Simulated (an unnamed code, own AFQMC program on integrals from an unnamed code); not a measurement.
# In₂H₂Cl₃O₂ (doublet): AFQMC on the coupled-cluster ladder as a fragment species, def2-SVP

How near does AFQMC come to the top of the ladder for In₂H₂Cl₃O₂ (doublet)?

Program: unnamed code, Gaussian basis, and an in-house AFQMC program on its integrals; all values are calculated. Level of theory: def2-SVP, frozen cores. These are calculated values, not measurements.

The runs, in order: PBE (unrestricted); CCSD(T) on UHF; r2SCAN (unrestricted); PBE0 (unrestricted); B3LYP (unrestricted); CCSD(T) on UHF; MP2 on UHF; PBE (unrestricted); r2SCAN (unrestricted); wB97M-V (unrestricted); PBE0 (unrestricted); B2PLYP (unrestricted); B3LYP (unrestricted); wB97M-V (unrestricted); B2PLYP (unrestricted); Phaseless AFQMC, CISD trial on UHF.

## Step 1: What is computed

The geometry is a PBE0/def2-SVP stationary point (not a proven minimum). No spin-orbit coupling is included. Elements past krypton take def2 core potentials.

9 atoms, charge 0, spin multiplicity 2.

Atoms are counted from 1 here; the program's logs count them from 0.

Bond lengths: Cl1–In2 2.386 Å, In2–O3 2.180 Å, In2–O7 2.186 Å, O3–In4 2.120 Å, O3–H8 0.964 Å, In4–Cl5 2.338 Å, In4–Cl6 2.335 Å, In4–O7 2.119 Å, O7–H9 0.966 Å. Angles: Cl1–In2–O3 111.3°, Cl1–In2–O7 104.9°, O3–In2–O7 75.3°, In2–O3–In4 103.4°, In2–O3–H8 124.9°, In4–O3–H8 122.9°, O3–In4–Cl5 109.1°, O3–In4–Cl6 115.6°, O3–In4–O7 78.0°, Cl5–In4–Cl6 121.4°, Cl5–In4–O7 114.0°, Cl6–In4–O7 110.9°, In2–O7–In4 103.3°, In2–O7–H9 118.9°, In4–O7–H9 119.0°.

## Step 2: PBE (unrestricted)

File in.yaml:

```yaml
crystal:
  periodic: [false, false, false]
  atoms:
    - {symbol: Cl, position_ang: [-0.045324, -3.462887, -0.132069]}
    - {symbol: In, position_ang: [0.611250, -1.400261, 0.872077]}
    - {symbol: O, position_ang: [-1.017625, 0.048091, 0.840554]}
    - {symbol: In, position_ang: [-0.499921, 1.337277, -0.760863]}
    - {symbol: Cl, position_ang: [0.121474, 3.418946, 0.104545]}
    - {symbol: Cl, position_ang: [-1.836375, 1.163051, -2.667761]}
    - {symbol: O, position_ang: [1.073927, -0.080118, -0.808052]}
    - {symbol: H, position_ang: [-1.505225, 0.347108, 1.616391]}
    - {symbol: H, position_ang: [1.326600, -0.471327, -1.654062]}
basis:
  gaussian: {orbitals: def2-SVP}
magnetization: {spin_polarized: true, initial_magnetization: 1}
hamiltonian: {xc: {name: PBE}}
output: {orbitals: {seedname: orbitals}}
```

Started as:

```
dft run in.yaml --threads 1 --pin off --events-out ev --progress --plain --max-ram 8192MiB --backend cpu
```

What it wrote:

```text
Functional definition: PBE
  name "PBE"
  cite "Perdew, Burke & Ernzerhof, Phys. Rev. Lett. 77, 3865 (1996) doi:10.1103/PhysRevLett.77.3865"
  parent pbe
  parameter kappa = 0.804
  parameter beta = 0.06672455060314922
  exchange = pbe_x(kappa = kappa, mu = beta*pi^2/3)
  correlation = pbe_c(beta = beta)
1619 factors; their error is unknown
mean field evaluation 1: about -52000.7412 eV, gradient 5.9e1 eV
mean field evaluation 2: about -51873.9034 eV, gradient 1.6e2 eV
mean field evaluation 4: about -52011.9607 eV, gradient 1.7e1 eV
mean field evaluation 8: about -52013.8018 eV, gradient 3.5e-1 eV
mean field evaluation 16: about -52013.7472 eV, gradient 2.3e-4 eV
mean field -52013.74724733 eV, -1911.4699551553 hartree, gradient 3.2e-5 eV, S^2 0.751456; 0 other end points of the search recorded, 0 dependent functions left out
reference -52013.74730518 eV, -1911.4699572812 hartree; 56, 55 occupied and 88, 89 virtual orbitals, 1619 factors
Total energy: -52013.74730518 eV, -1911.4699572812 hartree
```

It took 7.5 s on 1 thread of AMD EPYC 7R13 (Zen 3), shared host; peak memory 5.6 GiB.

From the report: ⟨S²⟩ of the determinant 0.751 (pure doublet: 0.75).

## Step 3: CCSD(T) on UHF

Changes to in.yaml since step 2:

```diff
@@ -15,3 +15,2 @@
 magnetization: {spin_polarized: true, initial_magnetization: 1}
-hamiltonian: {xc: {name: PBE}}
-output: {orbitals: {seedname: orbitals}}
+correlation: {method: ccsd_t, electrons: outside_noble_gas, hamiltonian_folder: ham}
```

Started as:

```
dft run in.yaml --threads 1 --pin off --events-out ev --progress --plain --max-ram 24576MiB --backend cuda --devices 0, --max-vram 18GiB
```

What it wrote, shortened:

```text
Functional definition: HF
  name "HF"
  cite "Fock, Z. Phys. 61, 126 (1930) doi:10.1007/BF01340294"
  parent pbe
[...]
1514 factors; integrals over basis functions are off by at most 5.3e-4 eV
[...]
mean field -51906.17486510 eV, -1907.5167430235 hartree, gradient 7.4e-6 eV, S^2 0.755369; 0 other end points of the search recorded, 0 dependent functions left out
35 core orbitals not correlated, not the lowest: weight in the atoms' cores, before any rotation towards them, 0.726 or more for the frozen orbitals, at most 0.267 for the correlated occupied ones
reference -51906.17486510 eV, -1907.5167430235 hartree; 21, 20 occupied and 88, 89 virtual orbitals, 1514 factors
second order -23.71713759 eV of doubles, -0.00000000 eV of singles
cycle   1  -24.33585793 eV  change   -6.2e-1 eV  update   1.1e-1
[...]
cycle  10  -24.95570053 eV  change    4.5e-5 eV  update   3.4e-5
perturbative correction -0.53799164 eV, -0.0197708281 hartree
Total energy: -51931.66855728 eV, -1908.4536189307 hartree
```

Run time: 25 s. Hardware: 1 × NVIDIA H100 80GB HBM3 with 1 thread of AMD EPYC 7R13 (Zen 3), shared host; peak host memory 5.6 GiB.

From the report: ⟨S²⟩ of the determinant 0.755 (pure doublet: 0.75); correlation -25.4937 eV; T1 0.013; largest double amplitude 0.03.

This run also writes the integrals to the folder ham.

## Step 4: r2SCAN (unrestricted)

Changes to in.yaml since step 3:

```diff
@@ -15,2 +15,2 @@
 magnetization: {spin_polarized: true, initial_magnetization: 1}
-correlation: {method: ccsd_t, electrons: outside_noble_gas, hamiltonian_folder: ham}
+hamiltonian: {xc: {name: r2SCAN}}
```

Started as:

```
dft run in.yaml --threads 1 --pin off --events-out ev --progress --plain --max-ram 8192MiB --backend cpu
```

What it wrote:

```text
Functional definition: r2SCAN
  name "r2SCAN"
  cite "Furness, Kaplan, Ning, Perdew & Sun, J. Phys. Chem. Lett. 11, 8208 (2020) doi:10.1021/acs.jpclett.0c02405"
  cite "Furness, Kaplan, Ning, Perdew & Sun, J. Phys. Chem. Lett. 11, 9248 (2020) doi:10.1021/acs.jpclett.0c03077"
  parent r2scan
  parameter k0 = 0.174
  parameter k1 = 0.065
  parameter a1 = 4.9479
  exchange = r2scan_x(k0 = k0, k1 = k1, a1 = a1)
  correlation = r2scan_c
1619 factors; their error is unknown
mean field evaluation 1: about -52022.1322 eV, gradient 5.5e1 eV
mean field evaluation 2: about -51946.4308 eV, gradient 1.3e2 eV
mean field evaluation 4: about -52032.5782 eV, gradient 1.2e1 eV
mean field evaluation 8: about -52033.3729 eV, gradient 1.6e-1 eV
mean field evaluation 16: about -52033.3221 eV, gradient 4.5e-4 eV
mean field -52033.32214450 eV, -1912.1893193579 hartree, gradient 8.6e-5 eV, S^2 0.753327; 0 other end points of the search recorded, 0 dependent functions left out
reference -52033.32216938 eV, -1912.1893202722 hartree; 56, 55 occupied and 88, 89 virtual orbitals, 1619 factors
Total energy: -52033.32216938 eV, -1912.1893202722 hartree
```

Wall time 23 s (1 thread of AMD EPYC 7R13 (Zen 3), shared host); peak memory 5.6 GiB.

From the report: ⟨S²⟩ of the determinant 0.753 (pure doublet: 0.75).

## Step 5: PBE0 (unrestricted)

Changes to in.yaml since step 4:

```diff
@@ -15,2 +15,3 @@
 magnetization: {spin_polarized: true, initial_magnetization: 1}
-hamiltonian: {xc: {name: r2SCAN}}
+hamiltonian: {xc: {name: PBE0}}
+output: {orbitals: {seedname: orbitals}}
```

Same command.

What it wrote:

```text
Functional definition: PBE0
  name "PBE0"
  cite "Adamo & Barone, J. Chem. Phys. 110, 6158 (1999) doi:10.1063/1.478522"
  cite "Perdew, Burke & Ernzerhof, Phys. Rev. Lett. 77, 3865 (1996) doi:10.1103/PhysRevLett.77.3865"
  parent pbe
  parameter a = 0.25
  parameter kappa = 0.804
  parameter beta = 0.06672455060314922
  exchange = (1 - a)*pbe_x(kappa = kappa, mu = beta*pi^2/3) + a*exact_x
  correlation = pbe_c(beta = beta)
1514 factors; integrals over basis functions are off by at most 5.3e-4 eV
mean field evaluation 1: about -52007.2540 eV, gradient 5.0e1 eV
mean field evaluation 2: about -51979.3705 eV, gradient 9.5e1 eV
mean field evaluation 4: about -52016.5832 eV, gradient 5.9e0 eV
mean field evaluation 8: about -52016.8898 eV, gradient 7.4e-1 eV
mean field evaluation 16: about -52016.8925 eV, gradient 5.6e-4 eV
mean field -52016.89253572 eV, -1911.5855423716 hartree, gradient 1.2e-5 eV, S^2 0.752644; 0 other end points of the search recorded, 0 dependent functions left out
reference -52016.89257891 eV, -1911.5855439589 hartree; 56, 55 occupied and 88, 89 virtual orbitals, 1514 factors
Total energy: -52016.89257891 eV, -1911.5855439589 hartree
```

It took 15 s on 1 thread of AMD EPYC 7R13 (Zen 3), shared host; peak memory 5.6 GiB.

From the report: ⟨S²⟩ of the determinant 0.753 (pure doublet: 0.75).

## Step 6: B3LYP (unrestricted)

Changes to in.yaml since step 5:

```diff
@@ -15,3 +15,2 @@
 magnetization: {spin_polarized: true, initial_magnetization: 1}
-hamiltonian: {xc: {name: PBE0}}
-output: {orbitals: {seedname: orbitals}}
+hamiltonian: {xc: {name: B3LYP}}
```

Launched as before.

What it wrote, shortened:

```text
Functional definition: B3LYP
  name "B3LYP"
  cite "Stephens, Devlin, Chabalowski & Frisch, J. Phys. Chem. 98, 11623 (1994) doi:10.1021/j100096a001"
  cite "Becke, Phys. Rev. A 38, 3098 (1988) doi:10.1103/PhysRevA.38.3098"
  cite "Lee, Yang & Parr, Phys. Rev. B 37, 785 (1988) doi:10.1103/PhysRevB.37.785"
  cite "Vosko, Wilk & Nusair, Can. J. Phys. 58, 1200 (1980) doi:10.1139/p80-159"
[...]
1514 factors; integrals over basis functions are off by at most 5.3e-4 eV
[...]
mean field -52038.03670411 eV, -1912.3625762277 hartree, gradient 3.8e-5 eV, S^2 0.752132; 0 other end points of the search recorded, 0 dependent functions left out
reference -52038.03702266 eV, -1912.3625879345 hartree; 56, 55 occupied and 88, 89 virtual orbitals, 1514 factors
Total energy: -52038.03702266 eV, -1912.3625879345 hartree
```

It took 15 s on 1 thread of AMD EPYC 7R13 (Zen 3), shared host; peak memory 5.6 GiB.

From the report: ⟨S²⟩ of the determinant 0.752 (pure doublet: 0.75).

## Step 7: CCSD(T) on UHF

Changes to in.yaml since step 6:

```diff
@@ -13,4 +13,4 @@
 basis:
-  gaussian: {orbitals: def2-SVP}
+  gaussian: {orbitals: def2-TZVPP}
 magnetization: {spin_polarized: true, initial_magnetization: 1}
-hamiltonian: {xc: {name: B3LYP}}
+correlation: {method: ccsd_t, electrons: outside_noble_gas}
```

Started as:

```
dft run in.yaml --threads 1 --pin off --events-out ev --progress --plain --max-ram 24576MiB --backend cuda --devices 0, --max-vram 18GiB
```

What it wrote, shortened:

```text
Functional definition: HF
  name "HF"
  cite "Fock, Z. Phys. 61, 126 (1930) doi:10.1007/BF01340294"
  parent pbe
[...]
2274 factors; integrals over basis functions are off by at most 8.1e-4 eV
[...]
mean field -51924.49656289 eV, -1908.1900529985 hartree, gradient 1.0e-5 eV, S^2 0.755647; 0 other end points of the search recorded, 0 dependent functions left out
35 core orbitals not correlated, not the lowest: weight in the atoms' cores, before any rotation towards them, 0.655 or more for the frozen orbitals, at most 0.336 for the correlated occupied ones
reference -51924.49656289 eV, -1908.1900529985 hartree; 21, 20 occupied and 260, 261 virtual orbitals, 2274 factors
second order -31.95603659 eV of doubles, -0.00000000 eV of singles
cycle   1  -32.49021444 eV  change   -5.3e-1 eV  update   1.2e-1
[...]
cycle  10  -33.29745539 eV  change    4.6e-5 eV  update   3.3e-5
perturbative correction -1.33483423 eV, -0.0490542530 hartree
Total energy: -51959.12885251 eV, -1909.4627661673 hartree
```

It took 37 s on 1 × NVIDIA H100 80GB HBM3 with 1 thread of AMD EPYC 7R13 (Zen 3), shared host; peak host memory 5.6 GiB.

From the report: ⟨S²⟩ of the determinant 0.756 (pure doublet: 0.75); correlation -34.6323 eV; T1 0.012; largest double amplitude 0.01.

## Step 8: MP2 on UHF

Changes to in.yaml since step 7:

```diff
@@ -13,4 +13,4 @@
 basis:
-  gaussian: {orbitals: def2-TZVPP}
+  gaussian: {orbitals: "def2-QZVPP.json"}
 magnetization: {spin_polarized: true, initial_magnetization: 1}
-correlation: {method: ccsd_t, electrons: outside_noble_gas}
+correlation: {method: mp2, electrons: outside_noble_gas}
```

The command is unchanged.

What it wrote:

```text
Functional definition: HF
  name "HF"
  cite "Fock, Z. Phys. 61, 126 (1930) doi:10.1007/BF01340294"
  parent pbe
  exchange = exact_x
  correlation = 0
3387 factors; integrals over basis functions are off by at most 7.0e-4 eV
mean field evaluation 1: about -51918.9546 eV, gradient 4.0e1 eV
mean field evaluation 2: about -51918.9634 eV, gradient 4.0e1 eV
mean field evaluation 4: about -51925.6134 eV, gradient 3.4e0 eV
mean field evaluation 8: about -51925.8101 eV, gradient 2.8e-1 eV
mean field -51925.81212282 eV, -1908.2383989339 hartree, gradient 1.5e-6 eV, S^2 0.755676; 0 other end points of the search recorded, 0 dependent functions left out
35 core orbitals not correlated, not the lowest: weight in the atoms' cores, before any rotation towards them, 0.651 or more for the frozen orbitals, at most 0.340 for the correlated occupied ones
reference -51925.81212282 eV, -1908.2383989339 hartree; 21, 20 occupied and 492, 493 virtual orbitals, 3387 factors
second order -34.91924598 eV of doubles, -0.00000000 eV of singles
Total energy: -51960.73136879 eV, -1909.5216575545 hartree
```

Wall time 15 s (1 × NVIDIA H100 80GB HBM3 with 1 thread of AMD EPYC 7R13 (Zen 3), shared host); peak host memory 5.6 GiB.

From the report: ⟨S²⟩ of the determinant 0.756 (pure doublet: 0.75).

## Step 9: PBE (unrestricted)

Changes to in.yaml since step 8:

```diff
@@ -13,4 +13,5 @@
 basis:
-  gaussian: {orbitals: "def2-QZVPP.json"}
+  gaussian: {orbitals: def2-TZVP}
 magnetization: {spin_polarized: true, initial_magnetization: 1}
-correlation: {method: mp2, electrons: outside_noble_gas}
+hamiltonian: {xc: {name: PBE}}
+output: {orbitals: {seedname: orbitals}}
```

The command is unchanged.

What it wrote:

```text
Functional definition: PBE
  name "PBE"
  cite "Perdew, Burke & Ernzerhof, Phys. Rev. Lett. 77, 3865 (1996) doi:10.1103/PhysRevLett.77.3865"
  parent pbe
  parameter kappa = 0.804
  parameter beta = 0.06672455060314922
  exchange = pbe_x(kappa = kappa, mu = beta*pi^2/3)
  correlation = pbe_c(beta = beta)
1934 factors; their error is unknown
mean field evaluation 1: about -52015.6714 eV, gradient 7.0e1 eV
mean field evaluation 2: about -51851.2727 eV, gradient 1.8e2 eV
mean field evaluation 4: about -52030.0313 eV, gradient 2.2e1 eV
mean field evaluation 8: about -52032.3763 eV, gradient 4.7e-1 eV
mean field evaluation 16: about -52032.3626 eV, gradient 1.5e-3 eV
mean field -52032.36263486 eV, -1912.1540580290 hartree, gradient 2.8e-5 eV, S^2 0.751657; 0 other end points of the search recorded, 0 dependent functions left out
reference -52032.36270736 eV, -1912.1540606934 hartree; 56, 55 occupied and 229, 230 virtual orbitals, 1934 factors
Total energy: -52032.36270736 eV, -1912.1540606934 hartree
```

Wall time 16 s (1 × NVIDIA H100 80GB HBM3 with 1 thread of AMD EPYC 7R13 (Zen 3), shared host); peak host memory 5.6 GiB.

From the report: ⟨S²⟩ of the determinant 0.752 (pure doublet: 0.75).

## Step 10: r2SCAN (unrestricted)

Changes to in.yaml since step 9:

```diff
@@ -15,3 +15,2 @@
 magnetization: {spin_polarized: true, initial_magnetization: 1}
-hamiltonian: {xc: {name: PBE}}
-output: {orbitals: {seedname: orbitals}}
+hamiltonian: {xc: {name: r2SCAN}}
```

Same command.

What it wrote:

```text
Functional definition: r2SCAN
  name "r2SCAN"
  cite "Furness, Kaplan, Ning, Perdew & Sun, J. Phys. Chem. Lett. 11, 8208 (2020) doi:10.1021/acs.jpclett.0c02405"
  cite "Furness, Kaplan, Ning, Perdew & Sun, J. Phys. Chem. Lett. 11, 9248 (2020) doi:10.1021/acs.jpclett.0c03077"
  parent r2scan
  parameter k0 = 0.174
  parameter k1 = 0.065
  parameter a1 = 4.9479
  exchange = r2scan_x(k0 = k0, k1 = k1, a1 = a1)
  correlation = r2scan_c
1934 factors; their error is unknown
mean field evaluation 1: about -52037.3943 eV, gradient 6.5e1 eV
mean field evaluation 2: about -51934.6262 eV, gradient 1.6e2 eV
mean field evaluation 4: about -52050.5456 eV, gradient 1.5e1 eV
mean field evaluation 8: about -52051.6867 eV, gradient 2.7e-1 eV
mean field evaluation 16: about -52051.6771 eV, gradient 3.3e-3 eV
mean field -52051.67713673 eV, -1912.8638528807 hartree, gradient 8.9e-5 eV, S^2 0.753799; 0 other end points of the search recorded, 0 dependent functions left out
reference -52051.67716507 eV, -1912.8638539222 hartree; 56, 55 occupied and 229, 230 virtual orbitals, 1934 factors
Total energy: -52051.67716507 eV, -1912.8638539222 hartree
```

It took 20 s on 1 × NVIDIA H100 80GB HBM3 with 1 thread of AMD EPYC 7R13 (Zen 3), shared host; peak host memory 5.6 GiB.

From the report: ⟨S²⟩ of the determinant 0.754 (pure doublet: 0.75).

## Step 11: wB97M-V (unrestricted)

Changes to in.yaml since step 10:

```diff
@@ -13,4 +13,5 @@
 basis:
-  gaussian: {orbitals: def2-TZVP}
+  gaussian: {orbitals: def2-SVP}
 magnetization: {spin_polarized: true, initial_magnetization: 1}
-hamiltonian: {xc: {name: r2SCAN}}
+hamiltonian: {xc: {name: wB97M-V}}
+output: {orbitals: {seedname: orbitals}}
```

Started as:

```
dft run in.yaml --threads 1 --pin off --events-out ev --progress --plain --max-ram 8192MiB --backend cpu
```

What it wrote, shortened:

```text
Functional definition: wB97M-V
  name "wB97M-V"
  cite "Mardirossian & Head-Gordon, J. Chem. Phys. 144, 214110 (2016) doi:10.1063/1.4952647"
  cite "Becke, J. Chem. Phys. 107, 8554 (1997) doi:10.1063/1.475007"
  cite "Vydrov & Van Voorhis, J. Chem. Phys. 133, 244103 (2010) doi:10.1063/1.3521275"
  # Of w^i u^j: cxij and so on, Table III.
[...]
  gx(w, u) = 1 - cx + cx01*u + cx10*w
  gss(w, u) = css00 + css04*u^4 + css10*w + css20*w^2 + css43*w^4*u^3
  gos(w, u) = cos00 + cos10*w + (cos20 + cos21*u)*w^2 + (cos60 + cos61*u)*w^6
[...]
      + integral(e_c_pw_mod_opposite_spin*gos(b97_w_opposite, b97_u_opposite)) + vv10(b, c)
1514 factors; integrals over basis functions are off by at most 5.3e-4 eV
350 factors; integrals over basis functions are off by at most 8.7e-6 eV
[...]
mean field -52028.09336398 eV, -1911.9971652180 hartree, gradient 4.4e-5 eV, S^2 0.753384; 0 other end points of the search recorded, 0 dependent functions left out
reference -52028.09343158 eV, -1911.9971677024 hartree; 56, 55 occupied and 88, 89 virtual orbitals, 1514 factors
Total energy: -52028.09343158 eV, -1911.9971677024 hartree
```

Run time: 54 s. Hardware: 1 thread of AMD EPYC 7R13 (Zen 3), shared host; peak memory 5.6 GiB.

From the report: ⟨S²⟩ of the determinant 0.753 (pure doublet: 0.75).

## Step 12: PBE0 (unrestricted)

Changes to in.yaml since step 11:

```diff
@@ -13,5 +13,5 @@
 basis:
-  gaussian: {orbitals: def2-SVP}
+  gaussian: {orbitals: def2-TZVP}
 magnetization: {spin_polarized: true, initial_magnetization: 1}
-hamiltonian: {xc: {name: wB97M-V}}
+hamiltonian: {xc: {name: PBE0}}
 output: {orbitals: {seedname: orbitals}}
```

Started as:

```
dft run in.yaml --threads 1 --pin off --events-out ev --progress --plain --max-ram 24576MiB --backend cuda --devices 0, --max-vram 18GiB
```

What it wrote:

```text
Functional definition: PBE0
  name "PBE0"
  cite "Adamo & Barone, J. Chem. Phys. 110, 6158 (1999) doi:10.1063/1.478522"
  cite "Perdew, Burke & Ernzerhof, Phys. Rev. Lett. 77, 3865 (1996) doi:10.1103/PhysRevLett.77.3865"
  parent pbe
  parameter a = 0.25
  parameter kappa = 0.804
  parameter beta = 0.06672455060314922
  exchange = (1 - a)*pbe_x(kappa = kappa, mu = beta*pi^2/3) + a*exact_x
  correlation = pbe_c(beta = beta)
2156 factors; their error is unknown
mean field evaluation 1: about -52023.1352 eV, gradient 5.9e1 eV
mean field evaluation 2: about -51978.2799 eV, gradient 1.2e2 eV
mean field evaluation 4: about -52034.7616 eV, gradient 8.6e0 eV
mean field evaluation 8: about -52035.0480 eV, gradient 8.2e-2 eV
mean field evaluation 16: about -52035.2559 eV, gradient 6.1e-4 eV
mean field -52035.25594272 eV, -1912.2603851316 hartree, gradient 1.5e-5 eV, S^2 0.752881; 0 other end points of the search recorded, 0 dependent functions left out
reference -52035.25599508 eV, -1912.2603870560 hartree; 56, 55 occupied and 229, 230 virtual orbitals, 2156 factors
Total energy: -52035.25599508 eV, -1912.2603870560 hartree
```

Wall time 19 s (1 × NVIDIA H100 80GB HBM3 with 1 thread of AMD EPYC 7R13 (Zen 3), shared host); peak host memory 5.6 GiB.

From the report: ⟨S²⟩ of the determinant 0.753 (pure doublet: 0.75).

## Step 13: B2PLYP (unrestricted)

Changes to in.yaml since step 12:

```diff
@@ -13,5 +13,5 @@
 basis:
-  gaussian: {orbitals: def2-TZVP}
+  gaussian: {orbitals: def2-SVP}
 magnetization: {spin_polarized: true, initial_magnetization: 1}
-hamiltonian: {xc: {name: PBE0}}
-output: {orbitals: {seedname: orbitals}}
+hamiltonian: {xc: {name: B2PLYP}}
+correlation: {electrons: outside_noble_gas}
```

Started as:

```
dft run in.yaml --threads 1 --pin off --events-out ev --progress --plain --max-ram 8192MiB --backend cpu
```

What it wrote, shortened:

```text
Functional definition: B2PLYP
  name "B2PLYP"
  cite "Grimme, J. Chem. Phys. 124, 034108 (2006) doi:10.1063/1.2148954"
  cite "Becke, Phys. Rev. A 38, 3098 (1988) doi:10.1103/PhysRevA.38.3098"
  cite "Lee, Yang & Parr, Phys. Rev. B 37, 785 (1988) doi:10.1103/PhysRevB.37.785"
[...]
1514 factors; integrals over basis functions are off by at most 5.3e-4 eV
[...]
mean field -51994.77478881 eV, -1910.7727301646 hartree, gradient 6.8e-6 eV, S^2 0.754216; 0 other end points of the search recorded, 0 dependent functions left out
35 core orbitals not correlated, not the lowest: weight in the atoms' cores, before any rotation towards them, 0.657 or more for the frozen orbitals, at most 0.336 for the correlated occupied ones
reference -51994.77498871 eV, -1910.7727375108 hartree; 21, 20 occupied and 88, 89 virtual orbitals, 1514 factors
second order -29.22973177 eV of doubles, -0.00000000 eV of singles
Total energy: -52002.66701629 eV, -1911.0627641750 hartree
```

Run time: 18 s. Hardware: 1 thread of AMD EPYC 7R13 (Zen 3), shared host; peak memory 5.6 GiB.

From the report: ⟨S²⟩ of the determinant 0.754 (pure doublet: 0.75).

(Continued in part 2 of 2.)
